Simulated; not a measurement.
**WGe (singlet): PBE, BLYP, r2SCAN, B97M-V, PBE0, B3LYP, wB97M-V, B2PLYP over vertical spin and charge gaps, def2-QZVPP**

Aim: run WGe (singlet) with these functionals over vertical spin and charge gaps, and hold them against the top wave-function level at the same points.

Method: def2-QZVPP, all electrons in the functionals, frozen cores in the correlation of double hybrids and RPA; program: unnamed code, Gaussian basis.

To be run: PBE, BLYP, r2SCAN, B97M-V, PBE0, B3LYP, wB97M-V, B2PLYP, at charge 0, singlet; charge 0, triplet; charge 1, doublet.

6 further runs of the same task are left out: 6 set aside as unsound or not needed.

## Step 1: What is computed

The geometry is a PBE0/def2-TZVP stationary point (not a proven minimum). No spin-orbit coupling is included. Elements past krypton take def2 core potentials. The filled d shell of Ge may be among the frozen orbitals whatever the setting's name suggests; the logs give the count.

2 atoms, charge 0, spin multiplicity 1.

Atoms are counted from 1 here; the program's logs count them from 0.

Bond lengths: W1–Ge2 2.245 Å.

No dispersion term is added; B97M-V, wB97M-V hold VV10 nonlocal correlation. B3LYP takes the VWN-RPA correlation.

The geometry shown and the zero of energy belong to the point charge 0, singlet. The yardstick, RCCSD(T), and other wave-function levels (R restricted, U unrestricted, valence and pair active spaces) come from earlier runs.

## Step 2: PBE, charge 0, singlet

File in.yaml:

```yaml
crystal:
  periodic: [false, false, false]
  atoms:
    - {symbol: W, position_ang: [0.000000, 0.000000, 0.000000]}
    - {symbol: Ge, position_ang: [0.000000, 0.000000, 2.245375]}
basis:
  gaussian: {orbitals: "def2-QZVPP.json"}
magnetization: {spin_polarized: true, initial_magnetization: 0}
hamiltonian: {xc: {name: PBE}}
output: {orbitals: {seedname: orbitals}}
```

Command:

```bash
> dft run in.yaml --threads 2 --pin off --events-out ev --progress --plain --max-ram 24576MiB --backend cuda --devices 0, --max-vram 18GiB
```

The program printed:

```text
Functional definition: PBE
  name "PBE"
  cite "Perdew, Burke & Ernzerhof, Phys. Rev. Lett. 77, 3865 (1996) doi:10.1103/PhysRevLett.77.3865"
  parent pbe
  parameter kappa = 0.804
  parameter beta = 0.06672455060314922
  exchange = pbe_x(kappa = kappa, mu = beta*pi^2/3)
  correlation = pbe_c(beta = beta)
920 factors; their error is unknown
mean field evaluation 1: about -58329.1753 eV, gradient 2.9e1 eV
mean field evaluation 2: about -58307.4204 eV, gradient 5.7e1 eV
mean field evaluation 4: about -58332.1016 eV, gradient 9.3e0 eV
mean field evaluation 8: about -58330.8538 eV, gradient 1.4e1 eV
mean field evaluation 16: about -58332.5888 eV, gradient 1.2e-2 eV
mean field evaluation 32: about -58333.3658 eV, gradient 3.4e-2 eV
mean field evaluation 64: about -58331.8633 eV, gradient 6.8e-1 eV
mean field evaluation 96: about -58332.0712 eV, gradient 1.0e-1 eV
mean field evaluation 128: about -58333.0109 eV, gradient 6.2e-6 eV
mean field evaluation 160: about -58333.0112 eV, gradient 1.5e-1 eV
mean field evaluation 192: about -58332.7353 eV, gradient 1.1e0 eV
mean field evaluation 224: about -58332.4175 eV, gradient 1.2e0 eV
mean field evaluation 256: about -58329.3907 eV, gradient 1.7e1 eV
mean field evaluation 288: about -58332.9126 eV, gradient 3.3e0 eV
mean field evaluation 320: about -58333.3057 eV, gradient 1.4e0 eV
mean field -58333.36631380 eV, -2143.7116722564 hartree, gradient 8.2e-6 eV, S^2 1.223197; 22 other end points of the search recorded, 0 dependent functions left out
reference -58333.36634422 eV, -2143.7116733741 hartree; 23, 23 occupied and 147, 147 virtual orbitals, 920 factors
Total energy: -58333.36634422 eV, -2143.7116733741 hartree
```

Wall time 40 s (1 × H100 (card shared with other runs) with 2 threads of AMD EPYC 7R13, shared host); peak host memory 0.87 GiB.

From the report: ⟨S²⟩ of the determinant 1.223 (pure singlet: 0.00). The determinant is far from a pure spin state, so its energy mixes those of several spin states (harmless only where they are near-degenerate, as at dissociation).

## Step 3: PBE, charge 0, triplet

Edit in.yaml of step 2 so:

```diff
@@ -7,3 +7,3 @@
   gaussian: {orbitals: "def2-QZVPP.json"}
-magnetization: {spin_polarized: true, initial_magnetization: 0}
+magnetization: {spin_polarized: true, initial_magnetization: 2}
 hamiltonian: {xc: {name: PBE}}
```

Same command.

The program printed (excerpt; [...] marks lines left out):

```text
Functional definition: PBE
  name "PBE"
  cite "Perdew, Burke & Ernzerhof, Phys. Rev. Lett. 77, 3865 (1996) doi:10.1103/PhysRevLett.77.3865"
  parent pbe
[...]
920 factors; their error is unknown
[...]
mean field -58333.55230618 eV, -2143.7185073501 hartree, gradient 8.6e-6 eV, S^2 2.251830; 18 other end points of the search recorded, 0 dependent functions left out
reference -58333.55233675 eV, -2143.7185084737 hartree; 24, 22 occupied and 146, 148 virtual orbitals, 920 factors
Total energy: -58333.55233675 eV, -2143.7185084737 hartree
```

It took 20 s on 1 × H100 (card shared with other runs) with 2 threads of AMD EPYC 7R13, shared host; peak host memory 0.86 GiB.

From the report: ⟨S²⟩ of the determinant 2.252 (pure triplet: 2.00).

From charge 0, singlet: -17.9 kJ/mol.

## Step 4: PBE, charge 1, doublet

Edit in.yaml of step 3 so:

```diff
@@ -7,3 +7,4 @@
   gaussian: {orbitals: "def2-QZVPP.json"}
-magnetization: {spin_polarized: true, initial_magnetization: 2}
+total_charge: 1
+magnetization: {spin_polarized: true, initial_magnetization: 1}
 hamiltonian: {xc: {name: PBE}}
```

The command is unchanged.

The program printed (excerpt; [...] marks lines left out):

```text
Functional definition: PBE
  name "PBE"
  cite "Perdew, Burke & Ernzerhof, Phys. Rev. Lett. 77, 3865 (1996) doi:10.1103/PhysRevLett.77.3865"
  parent pbe
[...]
920 factors; their error is unknown
[...]
mean field -58325.57767580 eV, -2143.4254450893 hartree, gradient 9.6e-6 eV, S^2 1.811411; 24 other end points of the search recorded, 0 dependent functions left out
reference -58325.57771366 eV, -2143.4254464805 hartree; 23, 22 occupied and 147, 148 virtual orbitals, 920 factors
Total energy: -58325.57771366 eV, -2143.4254464805 hartree
```

Run time: 23 s. Hardware: 1 × H100 (card shared with other runs) with 2 threads of AMD EPYC 7R13, shared host; peak host memory 0.86 GiB.

From the report: ⟨S²⟩ of the determinant 1.811 (pure doublet: 0.75). The determinant is far from a pure spin state, so its energy mixes those of several spin states (harmless only where they are near-degenerate, as at dissociation).

From charge 0, singlet: +751.5 kJ/mol.

## Step 5: BLYP, charge 0, singlet

File in.yaml:

```yaml
crystal:
  periodic: [false, false, false]
  atoms:
    - {symbol: W, position_ang: [0.000000, 0.000000, 0.000000]}
    - {symbol: Ge, position_ang: [0.000000, 0.000000, 2.245375]}
basis:
  gaussian: {orbitals: "def2-QZVPP.json"}
magnetization: {spin_polarized: true, initial_magnetization: 0}
hamiltonian: {xc: {name: BLYP}}
```

The command is unchanged.

The program printed (excerpt; [...] marks lines left out):

```text
Functional definition: BLYP
  name "BLYP"
  cite "Becke, Phys. Rev. A 38, 3098 (1988) doi:10.1103/PhysRevA.38.3098"
  cite "Lee, Yang & Parr, Phys. Rev. B 37, 785 (1988) doi:10.1103/PhysRevB.37.785"
[...]
920 factors; their error is unknown
[...]
mean field -58342.42947092 eV, -2144.0447371374 hartree, gradient 4.8e-6 eV, S^2 1.132812; 17 other end points of the search recorded, 0 dependent functions left out
reference -58342.42969931 eV, -2144.0447455306 hartree; 23, 23 occupied and 147, 147 virtual orbitals, 920 factors
Total energy: -58342.42969931 eV, -2144.0447455306 hartree
```

Wall time 29 s (1 × H100 (card shared with other runs) with 2 threads of AMD EPYC 7R13, shared host); peak host memory 0.85 GiB.

From the report: ⟨S²⟩ of the determinant 1.133 (pure singlet: 0.00). The determinant is far from a pure spin state, so its energy mixes those of several spin states (harmless only where they are near-degenerate, as at dissociation).

## Step 6: BLYP, charge 0, triplet

Edit in.yaml of step 5 so:

```diff
@@ -7,3 +7,3 @@
   gaussian: {orbitals: "def2-QZVPP.json"}
-magnetization: {spin_polarized: true, initial_magnetization: 0}
+magnetization: {spin_polarized: true, initial_magnetization: 2}
 hamiltonian: {xc: {name: BLYP}}
```

Same command.

The program printed (excerpt; [...] marks lines left out):

```text
Functional definition: BLYP
  name "BLYP"
  cite "Becke, Phys. Rev. A 38, 3098 (1988) doi:10.1103/PhysRevA.38.3098"
  cite "Lee, Yang & Parr, Phys. Rev. B 37, 785 (1988) doi:10.1103/PhysRevB.37.785"
[...]
920 factors; their error is unknown
[...]
mean field -58342.59745124 eV, -2144.0509103003 hartree, gradient 2.4e-6 eV, S^2 2.042434; 14 other end points of the search recorded, 0 dependent functions left out
reference -58342.59767933 eV, -2144.0509186822 hartree; 24, 22 occupied and 146, 148 virtual orbitals, 920 factors
Total energy: -58342.59767933 eV, -2144.0509186822 hartree
```

Wall time 15 s (1 × H100 (card shared with other runs) with 2 threads of AMD EPYC 7R13, shared host); peak host memory 0.84 GiB.

From the report: ⟨S²⟩ of the determinant 2.042 (pure triplet: 2.00).

From charge 0, singlet: -16.2 kJ/mol.

## Step 7: BLYP, charge 1, doublet

Edit in.yaml of step 6 so:

```diff
@@ -7,3 +7,4 @@
   gaussian: {orbitals: "def2-QZVPP.json"}
-magnetization: {spin_polarized: true, initial_magnetization: 2}
+total_charge: 1
+magnetization: {spin_polarized: true, initial_magnetization: 1}
 hamiltonian: {xc: {name: BLYP}}
```

The command is unchanged.

The program printed (excerpt; [...] marks lines left out):

```text
Functional definition: BLYP
  name "BLYP"
  cite "Becke, Phys. Rev. A 38, 3098 (1988) doi:10.1103/PhysRevA.38.3098"
  cite "Lee, Yang & Parr, Phys. Rev. B 37, 785 (1988) doi:10.1103/PhysRevB.37.785"
[...]
920 factors; their error is unknown
[...]
mean field -58334.72330496 eV, -2143.7615407617 hartree, gradient 6.6e-6 eV, S^2 1.622982; 27 other end points of the search recorded, 0 dependent functions left out
reference -58334.72355853 eV, -2143.7615500801 hartree; 23, 22 occupied and 147, 148 virtual orbitals, 920 factors
Total energy: -58334.72355853 eV, -2143.7615500801 hartree
```

Run time: 25 s. Hardware: 1 × H100 (card shared with other runs) with 2 threads of AMD EPYC 7R13, shared host; peak host memory 0.86 GiB.

From the report: ⟨S²⟩ of the determinant 1.623 (pure doublet: 0.75). The determinant is far from a pure spin state, so its energy mixes those of several spin states (harmless only where they are near-degenerate, as at dissociation).

From charge 0, singlet: +743.5 kJ/mol.

## Step 8: r2SCAN, charge 0, singlet

File in.yaml:

```yaml
crystal:
  periodic: [false, false, false]
  atoms:
    - {symbol: W, position_ang: [0.000000, 0.000000, 0.000000]}
    - {symbol: Ge, position_ang: [0.000000, 0.000000, 2.245375]}
basis:
  gaussian: {orbitals: "def2-QZVPP.json"}
magnetization: {spin_polarized: true, initial_magnetization: 0}
hamiltonian: {xc: {name: r2SCAN}}
```

Same command.

The program printed (excerpt; [...] marks lines left out):

```text
Functional definition: r2SCAN
  name "r2SCAN"
  cite "Furness, Kaplan, Ning, Perdew & Sun, J. Phys. Chem. Lett. 11, 8208 (2020) doi:10.1021/acs.jpclett.0c02405"
  cite "Furness, Kaplan, Ning, Perdew & Sun, J. Phys. Chem. Lett. 11, 9248 (2020) doi:10.1021/acs.jpclett.0c03077"
  parent r2scan
[...]
920 factors; their error is unknown
[...]
mean field -58341.19811141 eV, -2143.9994855101 hartree, gradient 2.3e-6 eV, S^2 1.459372; 16 other end points of the search recorded, 0 dependent functions left out
reference -58341.19812933 eV, -2143.9994861683 hartree; 23, 23 occupied and 147, 147 virtual orbitals, 920 factors
Total energy: -58341.19812933 eV, -2143.9994861683 hartree
```

Wall time 53 s (1 × H100 (card shared with other runs) with 2 threads of AMD EPYC 7R13, shared host); peak host memory 0.88 GiB.

From the report: ⟨S²⟩ of the determinant 1.459 (pure singlet: 0.00). The determinant is far from a pure spin state, so its energy mixes those of several spin states (harmless only where they are near-degenerate, as at dissociation).

## Step 9: r2SCAN, charge 0, triplet

Edit in.yaml of step 8 so:

```diff
@@ -7,3 +7,3 @@
   gaussian: {orbitals: "def2-QZVPP.json"}
-magnetization: {spin_polarized: true, initial_magnetization: 0}
+magnetization: {spin_polarized: true, initial_magnetization: 2}
 hamiltonian: {xc: {name: r2SCAN}}
```

Launched as before.

The program printed (excerpt; [...] marks lines left out):

```text
Functional definition: r2SCAN
  name "r2SCAN"
  cite "Furness, Kaplan, Ning, Perdew & Sun, J. Phys. Chem. Lett. 11, 8208 (2020) doi:10.1021/acs.jpclett.0c02405"
  cite "Furness, Kaplan, Ning, Perdew & Sun, J. Phys. Chem. Lett. 11, 9248 (2020) doi:10.1021/acs.jpclett.0c03077"
  parent r2scan
[...]
920 factors; their error is unknown
[...]
mean field -58341.49510660 eV, -2144.0103998819 hartree, gradient 3.8e-6 eV, S^2 2.624789; 25 other end points of the search recorded, 0 dependent functions left out
reference -58341.49512433 eV, -2144.0104005334 hartree; 24, 22 occupied and 146, 148 virtual orbitals, 920 factors
Total energy: -58341.49512433 eV, -2144.0104005334 hartree
```

It took 23 s on 1 × H100 (card shared with other runs) with 2 threads of AMD EPYC 7R13, shared host; peak host memory 0.89 GiB.

From the report: ⟨S²⟩ of the determinant 2.625 (pure triplet: 2.00). The determinant is far from a pure spin state, so its energy mixes those of several spin states (harmless only where they are near-degenerate, as at dissociation).

From charge 0, singlet: -28.7 kJ/mol.

## Step 10: r2SCAN, charge 1, doublet

Edit in.yaml of step 9 so:

```diff
@@ -7,3 +7,4 @@
   gaussian: {orbitals: "def2-QZVPP.json"}
-magnetization: {spin_polarized: true, initial_magnetization: 2}
+total_charge: 1
+magnetization: {spin_polarized: true, initial_magnetization: 1}
 hamiltonian: {xc: {name: r2SCAN}}
```

Launched as before.

The program printed (excerpt; [...] marks lines left out):

```text
Functional definition: r2SCAN
  name "r2SCAN"
  cite "Furness, Kaplan, Ning, Perdew & Sun, J. Phys. Chem. Lett. 11, 8208 (2020) doi:10.1021/acs.jpclett.0c02405"
  cite "Furness, Kaplan, Ning, Perdew & Sun, J. Phys. Chem. Lett. 11, 9248 (2020) doi:10.1021/acs.jpclett.0c03077"
  parent r2scan
[...]
920 factors; their error is unknown
[...]
mean field -58333.59206876 eV, -2143.7199685979 hartree, gradient 5.7e-6 eV, S^2 2.232733; 27 other end points of the search recorded, 0 dependent functions left out
reference -58333.59208408 eV, -2143.7199691612 hartree; 23, 22 occupied and 147, 148 virtual orbitals, 920 factors
Total energy: -58333.59208408 eV, -2143.7199691612 hartree
```

It took 44 s on 1 × H100 (card shared with other runs) with 2 threads of AMD EPYC 7R13, shared host; peak host memory 0.89 GiB.

From the report: ⟨S²⟩ of the determinant 2.233 (pure doublet: 0.75). The determinant is far from a pure spin state, so its energy mixes those of several spin states (harmless only where they are near-degenerate, as at dissociation).

From charge 0, singlet: +733.9 kJ/mol.

## Step 11: B97M-V, charge 0, singlet

File in.yaml:

```yaml
crystal:
  periodic: [false, false, false]
  atoms:
    - {symbol: W, position_ang: [0.000000, 0.000000, 0.000000]}
    - {symbol: Ge, position_ang: [0.000000, 0.000000, 2.245375]}
basis:
  gaussian: {orbitals: "def2-QZVPP.json"}
magnetization: {spin_polarized: true, initial_magnetization: 0}
hamiltonian: {xc: {name: B97M-V}}
```

Launched as before.

The program printed (excerpt; [...] marks lines left out):

```text
Functional definition: B97M-V
  name "B97M-V"
  cite "Mardirossian & Head-Gordon, J. Chem. Phys. 142, 074111 (2015) doi:10.1063/1.4907719"
  cite "Becke, J. Chem. Phys. 107, 8554 (1997) doi:10.1063/1.475007"
  cite "Vydrov & Van Voorhis, J. Chem. Phys. 133, 244103 (2010) doi:10.1063/1.3521275"
  # Of w^i u^j: cxij and so on, Table III.
[...]
  gx(w, u) = cx00 + cx01*u + cx02*u^2 + (cx10 + cx11*u)*w
  gss(w, u) = css00 + css02*u^2 + css10*w + (css32*w^3 + css42*w^4)*u^2
  gos(w, u) = cos00 + cos01*u + cos03*u^3 + cos10*w + cos32*w^3*u^2
[...]
      + integral(e_c_pw_mod_opposite_spin*gos(b97_w_opposite, b97_u_opposite)) + vv10(b, c)
920 factors; their error is unknown
[...]
mean field -58329.26033652 eV, -2143.5607803745 hartree, gradient 3.3e-6 eV, S^2 1.016179; 18 other end points of the search recorded, 0 dependent functions left out
reference -58329.26038173 eV, -2143.5607820360 hartree; 23, 23 occupied and 147, 147 virtual orbitals, 920 factors
Total energy: -58329.26038173 eV, -2143.5607820360 hartree
```

Run time: 51 s. Hardware: 1 × H100 (card shared with other runs) with 2 threads of AMD EPYC 7R13, shared host; peak host memory 0.97 GiB.

From the report: ⟨S²⟩ of the determinant 1.016 (pure singlet: 0.00). The determinant is far from a pure spin state, so its energy mixes those of several spin states (harmless only where they are near-degenerate, as at dissociation).

## Step 12: B97M-V, charge 0, triplet

Edit in.yaml of step 11 so:

```diff
@@ -7,3 +7,3 @@
   gaussian: {orbitals: "def2-QZVPP.json"}
-magnetization: {spin_polarized: true, initial_magnetization: 0}
+magnetization: {spin_polarized: true, initial_magnetization: 2}
 hamiltonian: {xc: {name: B97M-V}}
```

The command is unchanged.

The program printed (excerpt; [...] marks lines left out):

```text
Functional definition: B97M-V
  name "B97M-V"
  cite "Mardirossian & Head-Gordon, J. Chem. Phys. 142, 074111 (2015) doi:10.1063/1.4907719"
  cite "Becke, J. Chem. Phys. 107, 8554 (1997) doi:10.1063/1.475007"
  cite "Vydrov & Van Voorhis, J. Chem. Phys. 133, 244103 (2010) doi:10.1063/1.3521275"
  # Of w^i u^j: cxij and so on, Table III.
[...]
  gx(w, u) = cx00 + cx01*u + cx02*u^2 + (cx10 + cx11*u)*w
  gss(w, u) = css00 + css02*u^2 + css10*w + (css32*w^3 + css42*w^4)*u^2
  gos(w, u) = cos00 + cos01*u + cos03*u^3 + cos10*w + cos32*w^3*u^2
[...]
      + integral(e_c_pw_mod_opposite_spin*gos(b97_w_opposite, b97_u_opposite)) + vv10(b, c)
920 factors; their error is unknown
[...]
mean field -58329.76134072 eV, -2143.5791919393 hartree, gradient 3.8e-6 eV, S^2 2.245284; 8 other end points of the search recorded, 0 dependent functions left out
reference -58329.76138612 eV, -2143.5791936076 hartree; 24, 22 occupied and 146, 148 virtual orbitals, 920 factors
Total energy: -58329.76138612 eV, -2143.5791936076 hartree
```

Run time: 29 s. Hardware: 1 × H100 (card shared with other runs) with 2 threads of AMD EPYC 7R13, shared host; peak host memory 0.98 GiB.

From the report: ⟨S²⟩ of the determinant 2.245 (pure triplet: 2.00).

From charge 0, singlet: -48.3 kJ/mol.

## Step 13: B97M-V, charge 1, doublet

Edit in.yaml of step 12 so:

```diff
@@ -7,3 +7,4 @@
   gaussian: {orbitals: "def2-QZVPP.json"}
-magnetization: {spin_polarized: true, initial_magnetization: 2}
+total_charge: 1
+magnetization: {spin_polarized: true, initial_magnetization: 1}
 hamiltonian: {xc: {name: B97M-V}}
```

Launched as before.

The program printed (excerpt; [...] marks lines left out):

```text
Functional definition: B97M-V
  name "B97M-V"
  cite "Mardirossian & Head-Gordon, J. Chem. Phys. 142, 074111 (2015) doi:10.1063/1.4907719"
  cite "Becke, J. Chem. Phys. 107, 8554 (1997) doi:10.1063/1.475007"
  cite "Vydrov & Van Voorhis, J. Chem. Phys. 133, 244103 (2010) doi:10.1063/1.3521275"
  # Of w^i u^j: cxij and so on, Table III.
[...]
  gx(w, u) = cx00 + cx01*u + cx02*u^2 + (cx10 + cx11*u)*w
  gss(w, u) = css00 + css02*u^2 + css10*w + (css32*w^3 + css42*w^4)*u^2
  gos(w, u) = cos00 + cos01*u + cos03*u^3 + cos10*w + cos32*w^3*u^2
[...]
      + integral(e_c_pw_mod_opposite_spin*gos(b97_w_opposite, b97_u_opposite)) + vv10(b, c)
920 factors; their error is unknown
[...]
mean field -58321.87123667 eV, -2143.2892359633 hartree, gradient 4.1e-6 eV, S^2 1.621916; 23 other end points of the search recorded, 0 dependent functions left out
reference -58321.87129331 eV, -2143.2892380450 hartree; 23, 22 occupied and 147, 148 virtual orbitals, 920 factors
Total energy: -58321.87129331 eV, -2143.2892380450 hartree
```

It took 80 s on 1 × H100 (card shared with other runs) with 2 threads of AMD EPYC 7R13, shared host; peak host memory 0.98 GiB.

From the report: ⟨S²⟩ of the determinant 1.622 (pure doublet: 0.75). The determinant is far from a pure spin state, so its energy mixes those of several spin states (harmless only where they are near-degenerate, as at dissociation).

From charge 0, singlet: +712.9 kJ/mol.

## Step 14: PBE0, charge 0, singlet

File in.yaml:

```yaml
crystal:
  periodic: [false, false, false]
  atoms:
    - {symbol: W, position_ang: [0.000000, 0.000000, 0.000000]}
    - {symbol: Ge, position_ang: [0.000000, 0.000000, 2.245375]}
basis:
  gaussian: {orbitals: "def2-QZVPP.json"}
magnetization: {spin_polarized: true, initial_magnetization: 0}
hamiltonian: {xc: {name: PBE0}}
output: {orbitals: {seedname: orbitals}}
```

Launched as before.

The program printed (excerpt; [...] marks lines left out):

```text
Functional definition: PBE0
  name "PBE0"
  cite "Adamo & Barone, J. Chem. Phys. 110, 6158 (1999) doi:10.1063/1.478522"
  cite "Perdew, Burke & Ernzerhof, Phys. Rev. Lett. 77, 3865 (1996) doi:10.1103/PhysRevLett.77.3865"
  parent pbe
[...]
1022 factors; their error is unknown
[...]
mean field -58332.96901918 eV, -2143.6970719482 hartree, gradient 5.5e-6 eV, S^2 1.214949; 10 other end points of the search recorded, 0 dependent functions left out
reference -58332.96904214 eV, -2143.6970727923 hartree; 23, 23 occupied and 147, 147 virtual orbitals, 1022 factors
Total energy: -58332.96904214 eV, -2143.6970727923 hartree
```

It took 14 s on 1 × H100 (card shared with other runs) with 2 threads of AMD EPYC 7R13, shared host; peak host memory 0.84 GiB.

From the report: ⟨S²⟩ of the determinant 1.215 (pure singlet: 0.00). The determinant is far from a pure spin state, so its energy mixes those of several spin states (harmless only where they are near-degenerate, as at dissociation).

(Part 1 of 2 ends here.)
